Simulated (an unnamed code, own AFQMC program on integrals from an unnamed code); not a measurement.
# TaC₂NH₆Cl (quartet): quantum Monte Carlo beside coupled cluster as a fragment species, def2-SVP

How near does AFQMC come to the top of the ladder for TaC₂NH₆Cl (quartet)?

Method: def2-SVP, frozen cores; program: unnamed code, Gaussian basis, and an in-house AFQMC program on its integrals; all values are calculated.

Plan: PBE (unrestricted); CCSD(T) on UHF; r2SCAN (unrestricted); PBE0 (unrestricted); B3LYP (unrestricted); CCSD(T) on UHF; wB97M-V (unrestricted); B2PLYP (unrestricted); MP2 on UHF; PBE (unrestricted); r2SCAN (unrestricted); PBE0 (unrestricted); B3LYP (unrestricted); wB97M-V (unrestricted); B2PLYP (unrestricted); Phaseless AFQMC, CISD trial on UHF.

20 further runs of the same task are left out: 5 that didn't finish, 15 set aside as unsound or not needed.

**1. What is computed**

The geometry is a PBE0/def2-SVP stationary point (not a proven minimum). No spin-orbit coupling is included. Elements past krypton take def2 core potentials.

11 atoms, charge 0, spin multiplicity 4.

Atoms are counted from 1 here; the program's logs count them from 0.

Bond lengths: C1–N2 1.394 Å, C1–H6 1.112 Å, C1–H7 1.106 Å, C1–H8 1.106 Å, N2–Ta3 1.933 Å, Ta3–C4 2.151 Å, Ta3–Cl5 2.338 Å, C4–H9 1.105 Å, C4–H10 1.105 Å, C4–H11 1.111 Å. Angles: N2–C1–H6 107.7°, N2–C1–H7 113.2°, N2–C1–H8 113.3°, H6–C1–H7 105.9°, H6–C1–H8 106.1°, H7–C1–H8 110.1°, C1–N2–Ta3 178.1°, N2–Ta3–C4 116.4°, N2–Ta3–Cl5 133.9°, C4–Ta3–Cl5 109.7°, Ta3–C4–H9 114.7°, Ta3–C4–H10 114.7°, Ta3–C4–H11 102.1°, H9–C4–H10 109.0°, H9–C4–H11 107.8°, H10–C4–H11 107.8°.

Coordinates:

```xyz
11
C2H6ClNTa
C    -0.70730   -2.83863    0.39623
N    -0.03563   -1.62576    0.53939
Ta    0.87377    0.05956    0.79945
C     1.92608    0.85201   -0.90079
Cl    1.10803    1.50965    2.61798
H    -0.57955   -3.17271   -0.65681
H    -1.79837   -2.75359    0.55676
H    -0.29179   -3.64671    1.02673
H     1.53430    1.81332   -1.27897
H     3.01979    0.93532   -0.76864
H     1.73477    0.07844   -1.67472
```

**2. PBE (unrestricted)**

The input, in.yaml:

```yaml
crystal:
  periodic: [false, false, false]
  atoms:
    - {symbol: C, position_ang: [-0.707305, -2.838630, 0.396228]}
    - {symbol: N, position_ang: [-0.035628, -1.625762, 0.539394]}
    - {symbol: Ta, position_ang: [0.873770, 0.059563, 0.799449]}
    - {symbol: C, position_ang: [1.926078, 0.852011, -0.900789]}
    - {symbol: Cl, position_ang: [1.108025, 1.509651, 2.617977]}
    - {symbol: H, position_ang: [-0.579546, -3.172712, -0.656812]}
    - {symbol: H, position_ang: [-1.798371, -2.753589, 0.556756]}
    - {symbol: H, position_ang: [-0.291787, -3.646707, 1.026734]}
    - {symbol: H, position_ang: [1.534300, 1.813316, -1.278975]}
    - {symbol: H, position_ang: [3.019793, 0.935319, -0.768641]}
    - {symbol: H, position_ang: [1.734771, 0.078439, -1.674721]}
basis:
  gaussian: {orbitals: def2-SVP}
magnetization: {spin_polarized: true, initial_magnetization: 3}
hamiltonian: {xc: {name: PBE}}
output: {orbitals: {seedname: orbitals}}
```

Started as:

```
> dft run in.yaml --threads 1 --pin off --events-out ev --progress --plain --max-ram 8192MiB --backend cpu
```

Standard output:

```text
Functional definition: PBE
  name "PBE"
  cite "Perdew, Burke & Ernzerhof, Phys. Rev. Lett. 77, 3865 (1996) doi:10.1103/PhysRevLett.77.3865"
  parent pbe
  parameter kappa = 0.804
  parameter beta = 0.06672455060314922
  exchange = pbe_x(kappa = kappa, mu = beta*pi^2/3)
  correlation = pbe_c(beta = beta)
1335 factors; their error is unknown
mean field evaluation 1: about -17690.0553 eV, gradient 7.0e1 eV
mean field evaluation 2: about -17434.5805 eV, gradient 1.9e2 eV
mean field evaluation 4: about -17674.7276 eV, gradient 9.1e1 eV
mean field evaluation 8: about -17719.5768 eV, gradient 2.7e0 eV
mean field evaluation 16: about -17719.5539 eV, gradient 6.9e-3 eV
mean field evaluation 32: about -17717.8984 eV, gradient 4.6e0 eV
mean field -17719.55387796 eV, -651.1815942699 hartree, gradient 1.6e-5 eV, S^2 3.756547; 6 other end points of the search recorded, 0 dependent functions left out
reference -17719.55393492 eV, -651.1815963633 hartree; 29, 26 occupied and 93, 96 virtual orbitals, 1335 factors
Total energy: -17719.55393492 eV, -651.1815963633 hartree
```

Wall time 16 s (1 thread of AMD EPYC 7R13 (Zen 3), shared host); peak memory 5.3 GiB.

From the report: ⟨S²⟩ of the determinant 3.757 (pure quartet: 3.75).

**3. CCSD(T) on UHF**

Edit in.yaml of step 2 so:

```diff
@@ -17,3 +17,2 @@
 magnetization: {spin_polarized: true, initial_magnetization: 3}
-hamiltonian: {xc: {name: PBE}}
-output: {orbitals: {seedname: orbitals}}
+correlation: {method: ccsd_t, electrons: outside_noble_gas, hamiltonian_folder: ham}
```

Started as:

```
> dft run in.yaml --threads 1 --pin off --events-out ev --progress --plain --max-ram 24576MiB --backend cuda --devices 0, --max-vram 18GiB
```

Standard output (excerpt; [...] marks lines left out):

```text
Functional definition: HF
  name "HF"
  cite "Fock, Z. Phys. 61, 126 (1930) doi:10.1007/BF01340294"
  parent pbe
[...]
1223 factors; integrals over basis functions are off by at most 1.5e-3 eV
[...]
mean field -17669.28443436 eV, -649.3342262916 hartree, gradient 2.1e-6 eV, S^2 3.764853; 19 other end points of the search recorded, 0 dependent functions left out
determinant -17669.28443436 eV, -649.3342262916 hartree, with singles and doubles -17688.77774209 eV, -650.0505921374 hartree
determinant -17669.09598690 eV, -649.3273009751 hartree, with singles and doubles -17688.45630840 eV, -650.0387796674 hartree
determinant -17668.24494901 eV, -649.2960259094 hartree, with singles and doubles -17687.53302982 eV, -650.0048498055 hartree
determinant -17668.07321366 eV, -649.2897147519 hartree, with singles and doubles -17687.42851897 eV, -650.0010091024 hartree
[...]
determinant -17667.28378746 eV, -649.2607038743 hartree, with singles and doubles -17686.68035221 eV, -649.9735144812 hartree
determinant -17666.54185571 eV, -649.2334383850 hartree, with singles and doubles -17686.01395495 eV, -649.9490248335 hartree
determinant -17669.28443436 eV, -649.3342262916 hartree, with singles and doubles -17688.78749421 eV, -650.0509505216 hartree
determinant -17669.09598690 eV, -649.3273009751 hartree, with singles and doubles -17688.45943859 eV, -650.0388946998 hartree
12 core orbitals not correlated: weight in the atoms' cores, before any rotation towards them, 0.991 or more for the frozen orbitals, at most 0.004 for the correlated occupied ones
reference -17669.28443436 eV, -649.3342262916 hartree; 17, 14 occupied and 93, 96 virtual orbitals, 1223 factors
second order -17.81813545 eV of doubles, -0.00000000 eV of singles
cycle   1  -19.50306487 eV  change   -5.0e-6 eV  update   3.3e-6
perturbative correction -0.64893271 eV, -0.0238478373 hartree
Total energy: -17689.43643194 eV, -650.0747985431 hartree
```

Wall time 30 s (1 × NVIDIA H100 80GB HBM3 with 1 thread of AMD EPYC 7R13 (Zen 3), shared host); peak host memory 5.3 GiB.

From the report: ⟨S²⟩ of the determinant 3.765 (pure quartet: 3.75); correlation -20.1520 eV; T1 0.025; largest double amplitude 0.05.

This run also writes the integrals to the folder ham.

**4. r2SCAN (unrestricted)**

Edit in.yaml of step 3 so:

```diff
@@ -17,2 +17,2 @@
 magnetization: {spin_polarized: true, initial_magnetization: 3}
-correlation: {method: ccsd_t, electrons: outside_noble_gas, hamiltonian_folder: ham}
+hamiltonian: {xc: {name: r2SCAN}}
```

Started as:

```
> dft run in.yaml --threads 1 --pin off --events-out ev --progress --plain --max-ram 8192MiB --backend cpu
```

Standard output (excerpt; [...] marks lines left out):

```text
Functional definition: r2SCAN
  name "r2SCAN"
  cite "Furness, Kaplan, Ning, Perdew & Sun, J. Phys. Chem. Lett. 11, 8208 (2020) doi:10.1021/acs.jpclett.0c02405"
  cite "Furness, Kaplan, Ning, Perdew & Sun, J. Phys. Chem. Lett. 11, 9248 (2020) doi:10.1021/acs.jpclett.0c03077"
  parent r2scan
[...]
1335 factors; their error is unknown
[...]
mean field -17726.61409247 eV, -651.4410523678 hartree, gradient 2.2e-5 eV, S^2 3.759426; 3 other end points of the search recorded, 0 dependent functions left out
reference -17726.61411600 eV, -651.4410532323 hartree; 29, 26 occupied and 93, 96 virtual orbitals, 1335 factors
Total energy: -17726.61411600 eV, -651.4410532323 hartree
```

It took 24 s on 1 thread of AMD EPYC 7R13 (Zen 3), shared host; peak memory 5.3 GiB.

From the report: ⟨S²⟩ of the determinant 3.759 (pure quartet: 3.75).

**5. PBE0 (unrestricted)**

Edit in.yaml of step 4 so:

```diff
@@ -17,2 +17,3 @@
 magnetization: {spin_polarized: true, initial_magnetization: 3}
-hamiltonian: {xc: {name: r2SCAN}}
+hamiltonian: {xc: {name: PBE0}}
+output: {orbitals: {seedname: orbitals}}
```

Launched as before.

Standard output (excerpt; [...] marks lines left out):

```text
Functional definition: PBE0
  name "PBE0"
  cite "Adamo & Barone, J. Chem. Phys. 110, 6158 (1999) doi:10.1063/1.478522"
  cite "Perdew, Burke & Ernzerhof, Phys. Rev. Lett. 77, 3865 (1996) doi:10.1103/PhysRevLett.77.3865"
  parent pbe
[...]
1223 factors; integrals over basis functions are off by at most 1.5e-3 eV
[...]
mean field -17719.81257152 eV, -651.1911010829 hartree, gradient 1.4e-5 eV, S^2 3.757694; 4 other end points of the search recorded, 0 dependent functions left out
reference -17719.81261395 eV, -651.1911026422 hartree; 29, 26 occupied and 93, 96 virtual orbitals, 1223 factors
Total energy: -17719.81261395 eV, -651.1911026422 hartree
```

Run time: 21 s. Hardware: 1 thread of AMD EPYC 7R13 (Zen 3), shared host; peak memory 5.3 GiB.

From the report: ⟨S²⟩ of the determinant 3.758 (pure quartet: 3.75).

**6. B3LYP (unrestricted)**

Edit in.yaml of step 5 so:

```diff
@@ -17,3 +17,2 @@
 magnetization: {spin_polarized: true, initial_magnetization: 3}
-hamiltonian: {xc: {name: PBE0}}
-output: {orbitals: {seedname: orbitals}}
+hamiltonian: {xc: {name: B3LYP}}
```

The command is unchanged.

Standard output (excerpt; [...] marks lines left out):

```text
Functional definition: B3LYP
  name "B3LYP"
  cite "Stephens, Devlin, Chabalowski & Frisch, J. Phys. Chem. 98, 11623 (1994) doi:10.1021/j100096a001"
  cite "Becke, Phys. Rev. A 38, 3098 (1988) doi:10.1103/PhysRevA.38.3098"
  cite "Lee, Yang & Parr, Phys. Rev. B 37, 785 (1988) doi:10.1103/PhysRevB.37.785"
  cite "Vosko, Wilk & Nusair, Can. J. Phys. 58, 1200 (1980) doi:10.1139/p80-159"
[...]
1223 factors; integrals over basis functions are off by at most 1.5e-3 eV
[...]
mean field -17729.64543695 eV, -651.5524522226 hartree, gradient 1.8e-5 eV, S^2 3.755377; 6 other end points of the search recorded, 0 dependent functions left out
reference -17729.64573715 eV, -651.5524632546 hartree; 29, 26 occupied and 93, 96 virtual orbitals, 1223 factors
Total energy: -17729.64573715 eV, -651.5524632546 hartree
```

Run time: 19 s. Hardware: 1 thread of AMD EPYC 7R13 (Zen 3), shared host; peak memory 5.3 GiB.

From the report: ⟨S²⟩ of the determinant 3.755 (pure quartet: 3.75).

**7. CCSD(T) on UHF**

Edit in.yaml of step 6 so:

```diff
@@ -15,4 +15,4 @@
 basis:
-  gaussian: {orbitals: def2-SVP}
+  gaussian: {orbitals: def2-TZVPP}
 magnetization: {spin_polarized: true, initial_magnetization: 3}
-hamiltonian: {xc: {name: B3LYP}}
+correlation: {method: ccsd_t, electrons: outside_noble_gas}
```

Started as:

```
> dft run in.yaml --threads 1 --pin off --events-out ev --progress --plain --max-ram 24576MiB --backend cuda --devices 0, --max-vram 18GiB
```

Standard output (excerpt; [...] marks lines left out):

```text
Functional definition: HF
  name "HF"
  cite "Fock, Z. Phys. 61, 126 (1930) doi:10.1007/BF01340294"
  parent pbe
[...]
1638 factors; integrals over basis functions are off by at most 1.2e-3 eV
[...]
mean field -17678.17842809 eV, -649.6610745324 hartree, gradient 1.9e-6 eV, S^2 3.767383; 19 other end points of the search recorded, 0 dependent functions left out
determinant -17678.17842809 eV, -649.6610745324 hartree, with singles and doubles -17702.74702486 eV, -650.5639538108 hartree
determinant -17677.99581701 eV, -649.6543636992 hartree, with singles and doubles -17702.45197097 eV, -650.5531107803 hartree
determinant -17677.15332631 eV, -649.6234027369 hartree, with singles and doubles -17701.57424662 eV, -650.5208550053 hartree
determinant -17677.00650611 eV, -649.6180071942 hartree, with singles and doubles -17701.50311482 eV, -650.5182409599 hartree
[...]
determinant -17676.31972095 eV, -649.5927683050 hartree, with singles and doubles -17700.86550697 eV, -650.4948093036 hartree
determinant -17675.56148890 eV, -649.5649037912 hartree, with singles and doubles -17700.20778421 eV, -650.4706384380 hartree
determinant -17678.17842809 eV, -649.6610745324 hartree, with singles and doubles -17702.51603155 eV, -650.5554649633 hartree
determinant -17677.99581701 eV, -649.6543636992 hartree, with singles and doubles -17702.21752241 eV, -650.5444949544 hartree
12 core orbitals not correlated: weight in the atoms' cores, before any rotation towards them, 0.990 or more for the frozen orbitals, at most 0.004 for the correlated occupied ones
reference -17678.17842809 eV, -649.6610745324 hartree; 17, 14 occupied and 246, 249 virtual orbitals, 1638 factors
second order -22.79016043 eV of doubles, -0.00000000 eV of singles
cycle   1  -24.33760247 eV  change    1.0e-6 eV  update   4.3e-6
perturbative correction -1.10549138 eV, -0.0406260590 hartree
Total energy: -17703.62152194 eV, -650.5960909855 hartree
```

Run time: 84 s. Hardware: 1 × NVIDIA H100 80GB HBM3 with 1 thread of AMD EPYC 7R13 (Zen 3), shared host; peak host memory 5.3 GiB.

From the report: ⟨S²⟩ of the determinant 3.767 (pure quartet: 3.75); correlation -25.4431 eV; T1 0.023; largest double amplitude 0.04.

**8. wB97M-V (unrestricted)**

Edit in.yaml of step 7 so:

```diff
@@ -15,4 +15,5 @@
 basis:
-  gaussian: {orbitals: def2-TZVPP}
+  gaussian: {orbitals: def2-SVP}
 magnetization: {spin_polarized: true, initial_magnetization: 3}
-correlation: {method: ccsd_t, electrons: outside_noble_gas}
+hamiltonian: {xc: {name: wB97M-V}}
+output: {orbitals: {seedname: orbitals}}
```

Started as:

```
> dft run in.yaml --threads 1 --pin off --events-out ev --progress --plain --max-ram 8192MiB --backend cpu
```

Standard output (excerpt; [...] marks lines left out):

```text
Functional definition: wB97M-V
  name "wB97M-V"
  cite "Mardirossian & Head-Gordon, J. Chem. Phys. 144, 214110 (2016) doi:10.1063/1.4952647"
  cite "Becke, J. Chem. Phys. 107, 8554 (1997) doi:10.1063/1.475007"
  cite "Vydrov & Van Voorhis, J. Chem. Phys. 133, 244103 (2010) doi:10.1063/1.3521275"
  # Of w^i u^j: cxij and so on, Table III.
[...]
  gx(w, u) = 1 - cx + cx01*u + cx10*w
  gss(w, u) = css00 + css04*u^4 + css10*w + css20*w^2 + css43*w^4*u^3
  gos(w, u) = cos00 + cos10*w + (cos20 + cos21*u)*w^2 + (cos60 + cos61*u)*w^6
[...]
      + integral(e_c_pw_mod_opposite_spin*gos(b97_w_opposite, b97_u_opposite)) + vv10(b, c)
1223 factors; integrals over basis functions are off by at most 1.5e-3 eV
320 factors; integrals over basis functions are off by at most 4.5e-5 eV
[...]
mean field -17723.38714489 eV, -651.3224642313 hartree, gradient 1.7e-5 eV, S^2 3.754969; 6 other end points of the search recorded, 0 dependent functions left out
reference -17723.38720990 eV, -651.3224666205 hartree; 29, 26 occupied and 93, 96 virtual orbitals, 1223 factors
Total energy: -17723.38720990 eV, -651.3224666205 hartree
```

It took 87 s on 1 thread of AMD EPYC 7R13 (Zen 3), shared host; peak memory 5.3 GiB.

From the report: ⟨S²⟩ of the determinant 3.755 (pure quartet: 3.75).

**9. B2PLYP (unrestricted)**

Edit in.yaml of step 8 so:

```diff
@@ -17,3 +17,3 @@
 magnetization: {spin_polarized: true, initial_magnetization: 3}
-hamiltonian: {xc: {name: wB97M-V}}
-output: {orbitals: {seedname: orbitals}}
+hamiltonian: {xc: {name: B2PLYP}}
+correlation: {electrons: outside_noble_gas}
```

The command is unchanged.

Standard output (excerpt; [...] marks lines left out):

```text
Functional definition: B2PLYP
  name "B2PLYP"
  cite "Grimme, J. Chem. Phys. 124, 034108 (2006) doi:10.1063/1.2148954"
  cite "Becke, Phys. Rev. A 38, 3098 (1988) doi:10.1103/PhysRevA.38.3098"
  cite "Lee, Yang & Parr, Phys. Rev. B 37, 785 (1988) doi:10.1103/PhysRevB.37.785"
[...]
1223 factors; integrals over basis functions are off by at most 1.5e-3 eV
[...]
mean field -17708.95153052 eV, -650.7919651882 hartree, gradient 7.4e-6 eV, S^2 3.757901; 6 other end points of the search recorded, 0 dependent functions left out
12 core orbitals not correlated: weight in the atoms' cores, before any rotation towards them, 0.994 or more for the frozen orbitals, at most 0.002 for the correlated occupied ones
reference -17708.95172002 eV, -650.7919721522 hartree; 17, 14 occupied and 93, 96 virtual orbitals, 1223 factors
second order -22.48370056 eV of doubles, -0.00000000 eV of singles
Total energy: -17715.02231917 eV, -651.0150625562 hartree
```

Wall time 24 s (1 thread of AMD EPYC 7R13 (Zen 3), shared host); peak memory 5.3 GiB.

From the report: ⟨S²⟩ of the determinant 3.758 (pure quartet: 3.75).

**10. MP2 on UHF**

Edit in.yaml of step 9 so:

```diff
@@ -15,5 +15,4 @@
 basis:
-  gaussian: {orbitals: def2-SVP}
+  gaussian: {orbitals: "def2-QZVPP.json"}
 magnetization: {spin_polarized: true, initial_magnetization: 3}
-hamiltonian: {xc: {name: B2PLYP}}
-correlation: {electrons: outside_noble_gas}
+correlation: {method: mp2, electrons: outside_noble_gas}
```

Started as:

```
> dft run in.yaml --threads 1 --pin off --events-out ev --progress --plain --max-ram 24576MiB --backend cuda --devices 0, --max-vram 18GiB
```

Standard output (excerpt; [...] marks lines left out):

```text
Functional definition: HF
  name "HF"
  cite "Fock, Z. Phys. 61, 126 (1930) doi:10.1007/BF01340294"
  parent pbe
[...]
2990 factors; integrals over basis functions are off by at most 1.1e-3 eV
[...]
mean field -17678.72895345 eV, -649.6813059665 hartree, gradient 4.1e-6 eV, S^2 3.767720; 12 other end points of the search recorded, 0 dependent functions left out
12 core orbitals not correlated: weight in the atoms' cores, before any rotation towards them, 0.990 or more for the frozen orbitals, at most 0.004 for the correlated occupied ones
reference -17678.72895345 eV, -649.6813059665 hartree; 17, 14 occupied and 473, 476 virtual orbitals, 2990 factors
second order -24.45998025 eV of doubles, -0.00000000 eV of singles
Total energy: -17703.18893370 eV, -650.5801936610 hartree
```

Wall time 43 s (1 × NVIDIA H100 80GB HBM3 with 1 thread of AMD EPYC 7R13 (Zen 3), shared host); peak host memory 5.3 GiB.

From the report: ⟨S²⟩ of the determinant 3.768 (pure quartet: 3.75).

**11. PBE (unrestricted)**

Edit in.yaml of step 10 so:

```diff
@@ -15,4 +15,5 @@
 basis:
-  gaussian: {orbitals: "def2-QZVPP.json"}
+  gaussian: {orbitals: def2-TZVP}
 magnetization: {spin_polarized: true, initial_magnetization: 3}
-correlation: {method: mp2, electrons: outside_noble_gas}
+hamiltonian: {xc: {name: PBE}}
+output: {orbitals: {seedname: orbitals}}
```

Launched as before.

Standard output:

```text
Functional definition: PBE
  name "PBE"
  cite "Perdew, Burke & Ernzerhof, Phys. Rev. Lett. 77, 3865 (1996) doi:10.1103/PhysRevLett.77.3865"
  parent pbe
  parameter kappa = 0.804
  parameter beta = 0.06672455060314922
  exchange = pbe_x(kappa = kappa, mu = beta*pi^2/3)
  correlation = pbe_c(beta = beta)
1372 factors; their error is unknown
mean field evaluation 1: about -17693.0782 eV, gradient 8.0e1 eV
mean field evaluation 2: about -17307.2224 eV, gradient 2.3e2 eV
mean field evaluation 4: about -17674.6192 eV, gradient 1.0e2 eV
mean field evaluation 8: about -17728.2280 eV, gradient 3.5e0 eV
mean field evaluation 16: about -17728.2614 eV, gradient 1.0e-2 eV
mean field evaluation 32: about -17728.2614 eV, gradient 3.7e-6 eV
mean field evaluation 64: about -17727.6638 eV, gradient 3.0e0 eV
mean field -17728.26142908 eV, -651.5015908716 hartree, gradient 3.7e-6 eV, S^2 3.757602; 6 other end points of the search recorded, 0 dependent functions left out
reference -17728.26148985 eV, -651.5015931049 hartree; 29, 26 occupied and 177, 180 virtual orbitals, 1372 factors
Total energy: -17728.26148985 eV, -651.5015931049 hartree
```

Run time: 19 s. Hardware: 1 × NVIDIA H100 80GB HBM3 with 1 thread of AMD EPYC 7R13 (Zen 3), shared host; peak host memory 5.3 GiB.

From the report: ⟨S²⟩ of the determinant 3.758 (pure quartet: 3.75).

**12. r2SCAN (unrestricted)**

Edit in.yaml of step 11 so:

```diff
@@ -17,3 +17,2 @@
 magnetization: {spin_polarized: true, initial_magnetization: 3}
-hamiltonian: {xc: {name: PBE}}
-output: {orbitals: {seedname: orbitals}}
+hamiltonian: {xc: {name: r2SCAN}}
```

Launched as before.

Standard output (excerpt; [...] marks lines left out):

```text
Functional definition: r2SCAN
  name "r2SCAN"
  cite "Furness, Kaplan, Ning, Perdew & Sun, J. Phys. Chem. Lett. 11, 8208 (2020) doi:10.1021/acs.jpclett.0c02405"
  cite "Furness, Kaplan, Ning, Perdew & Sun, J. Phys. Chem. Lett. 11, 9248 (2020) doi:10.1021/acs.jpclett.0c03077"
  parent r2scan
[...]
1372 factors; their error is unknown
[...]
mean field -17735.30454390 eV, -651.7604205673 hartree, gradient 2.2e-5 eV, S^2 3.761322; 6 other end points of the search recorded, 0 dependent functions left out
reference -17735.30456452 eV, -651.7604213248 hartree; 29, 26 occupied and 177, 180 virtual orbitals, 1372 factors
Total energy: -17735.30456452 eV, -651.7604213248 hartree
```

Wall time 22 s (1 × NVIDIA H100 80GB HBM3 with 1 thread of AMD EPYC 7R13 (Zen 3), shared host); peak host memory 5.3 GiB.

From the report: ⟨S²⟩ of the determinant 3.761 (pure quartet: 3.75).

**13. PBE0 (unrestricted)**

Edit in.yaml of step 12 so:

```diff
@@ -17,2 +17,3 @@
 magnetization: {spin_polarized: true, initial_magnetization: 3}
-hamiltonian: {xc: {name: r2SCAN}}
+hamiltonian: {xc: {name: PBE0}}
+output: {orbitals: {seedname: orbitals}}
```

Launched as before.

Standard output:

```text
Functional definition: PBE0
  name "PBE0"
  cite "Adamo & Barone, J. Chem. Phys. 110, 6158 (1999) doi:10.1063/1.478522"
  cite "Perdew, Burke & Ernzerhof, Phys. Rev. Lett. 77, 3865 (1996) doi:10.1103/PhysRevLett.77.3865"
  parent pbe
  parameter a = 0.25
  parameter kappa = 0.804
  parameter beta = 0.06672455060314922
  exchange = (1 - a)*pbe_x(kappa = kappa, mu = beta*pi^2/3) + a*exact_x
  correlation = pbe_c(beta = beta)
1455 factors; their error is unknown
mean field evaluation 1: about -17704.8752 eV, gradient 6.5e1 eV
mean field evaluation 2: about -17549.3625 eV, gradient 1.6e2 eV
mean field evaluation 4: about -17717.3751 eV, gradient 4.8e1 eV
mean field evaluation 8: about -17728.4001 eV, gradient 9.7e-1 eV
mean field evaluation 16: about -17728.4407 eV, gradient 9.7e-3 eV
mean field evaluation 32: about -17728.4407 eV, gradient 8.5e-5 eV
mean field -17728.44074175 eV, -651.5081804905 hartree, gradient 1.7e-5 eV, S^2 3.759050; 6 other end points of the search recorded, 0 dependent functions left out
reference -17728.44078542 eV, -651.5081820954 hartree; 29, 26 occupied and 177, 180 virtual orbitals, 1455 factors
Total energy: -17728.44078542 eV, -651.5081820954 hartree
```

Wall time 25 s (1 × NVIDIA H100 80GB HBM3 with 1 thread of AMD EPYC 7R13 (Zen 3), shared host); peak host memory 5.3 GiB.

From the report: ⟨S²⟩ of the determinant 3.759 (pure quartet: 3.75).

(Continued in part 2 of 2.)
